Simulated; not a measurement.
# TiAl (Pm-3m): scan of one input key

Aim: a scan of one input key, for TiAl (Pm-3m), run from a script.

The COD cell was measured well above room temperature, so it is larger than a cold one.

Computed with an electronic-structure code, driven from Python. Level of theory: DFT r2SCAN, plane waves, PAW.

### 1 Starting point

The structure is cubic, space group Pm-3m (No. 221). Conventional cell: a = 3.018 Å, b = 3.018 Å, c = 3.018 Å, α = 90.00°, β = 90.00°, γ = 90.00°. Ti (site symmetry m-3m) has 8 Al at 2.61 Å as nearest neighbours. Al (site symmetry m-3m) has 8 Ti at 2.61 Å as nearest neighbours.

The script holds or builds the structure itself.

### 2 Script

Input file tial.py:

```python
'''Editing single keys of the input for TiAl.'''

import warnings

import dft as az

params = {
    'xc': 'r2SCAN',
    'cutoff_ev': 550,
    'smearing': 'fermi_dirac',
    'sigma': 0.05,
}

warnings.simplefilter('ignore', az.DeckWarning)

tial = (
    az.Lattice.cubic(3.018)
    .space_group(221)
    .atom('Ti', [0.5, 0.5, 0.5])
    .atom('Al', [0.0, 0.0, 0.0])
)

setup = (
    tial.calculation()
    .functional(params['xc'])
    .basis(params['cutoff_ev'])
    .accuracy('low')
    .kpoints(4)
    .occupations(params['smearing'], width=params['sigma'])
    .band_table()
)
typed = setup.input()
rows = []
for value in [0.1, 0.3, 0.6]:
    edited = typed.set(az.key.scf.mixing.beta, value)
    summary = az.Session.from_dict(edited).plan().execute().report
    rows.append((value, summary['free_energy_ev'], summary['n_iterations'], len(summary['eigenvalues_ev'][0]) if 'eigenvalues_ev' in summary else 0))
print('          beta            F eV      iterations    bands listed')
for row in rows:
    print(f'{str(row[0]):>14s}  {row[1]:14.5f}  {row[2]:14d}  {row[3]:14d}')
print(edited.to_yaml())
```

### 3 Launch

On the command line:

```
$ python tial.py
```

The log of the run:

```text
          beta            F eV      iterations    bands listed
           0.1     -3045.07457               8              12
           0.3     -3045.07457               6              12
           0.6     -3045.07457               6              12
crystal:
  lattice:
    bravais: cubic
    a: 3.018
  space_group: 221
  atoms:
    - { symbol: Ti, position: [0.5, 0.5, 0.5] }
    - { symbol: Al, position: [0.0, 0.0, 0.0] }
accuracy: low
basis:
  ecutwfc: 550.0
kpoints:
  mp_grid:
    grid: [4, 4, 4]
hamiltonian:
  xc: r2scan
scf:
  occupations:
    method: fermi_dirac
    width: 0.05
  mixing:
    beta: 0.6
output:
  eigenvalues: true
```

It took 3.4 s on 1 thread of Arm Neoverse V1, shared host; peak memory 0.35 GiB.

Lines on the test bed's own set-up are left out of the output.

### 4 The runs side by side

The 3 runs, in the order started:

```csv
run,scf.mixing.beta,energy from run 3 (meV/atom),SCF cycles,CPU time (s)
1,0.1,0.00,8,0.89
2,0.3,0.00,6,0.58
3,0.6,0.00,6,0.59
```

Energies are free energies F = E - TS of the smeared occupations. 

### 5 Summary of results

```
                              quantity           value
                         runs compared               3
       last run but one, from the last  -0.00 meV/atom
within 5 meV/atom of the last run from             0.1
```

In words: This key steers the way to self-consistency, not the converged energy. What to keep in mind:
- Spin is left out of this run.
- For a metal this mesh is coarse.
- Of the deposited cell: it was measured well above room temperature.
